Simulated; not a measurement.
# DyRuC: what a guessed cell relaxes into, part 3 of 3

Where does this trial cell of DyRuC go when cell and atoms are let free?

DFT PBE, scalar-relativistic, plane waves, PAW; 4f electrons in the core of a trivalent norm-conserving potential. Earlier steps stand in the parts before.

## Step 7: Summary of results

This closing draws on all 3 parts. Changes of volume or cell count from the first structure of part 1.

| quantity | value |
| --- | --- |
| symmetry at the end (tolerance 0.05 Å) | space group P-6m2 (No. 187) |
| conventional cell | a = 3.496 Å, b = 3.496 Å, c = 4.428 Å, α = 90.00°, β = 90.00°, γ = 120.00° |
| volume | 15.63 Å³/atom |
| energy over the elements | -0.05 eV/atom |
| gap on the mesh | none (metal) |

In words: The space group P-6m2 (No. 187) is kept, and the volume per atom shrinks by 17.0 % from the first guess. The formation energy of this structure is too near zero to say whether it is bound against the elements. No finished test with a distortion of lower symmetry is shown, so the end may be a saddle point. Spin-orbit coupling is left out for Dy. The lanthanide's 4f electrons sit in the core of its potential, so it is trivalent by construction and shows no f bands or moments. Other magnetic orders were not searched.

Timing: 5 of the runs behind this (inputs of 3 atoms) needed 6.9 s to 10 min of wall time each (median 52 s), on one thread of Intel Xeon at 2.7 GHz. Among them: PBE single point (2 runs), 6.9 to 18 s each; PBE cell relaxation (2 runs), 82 s to 10 min each. This isn't a like-for-like benchmark. The hosts were shared, and the program was a development build.
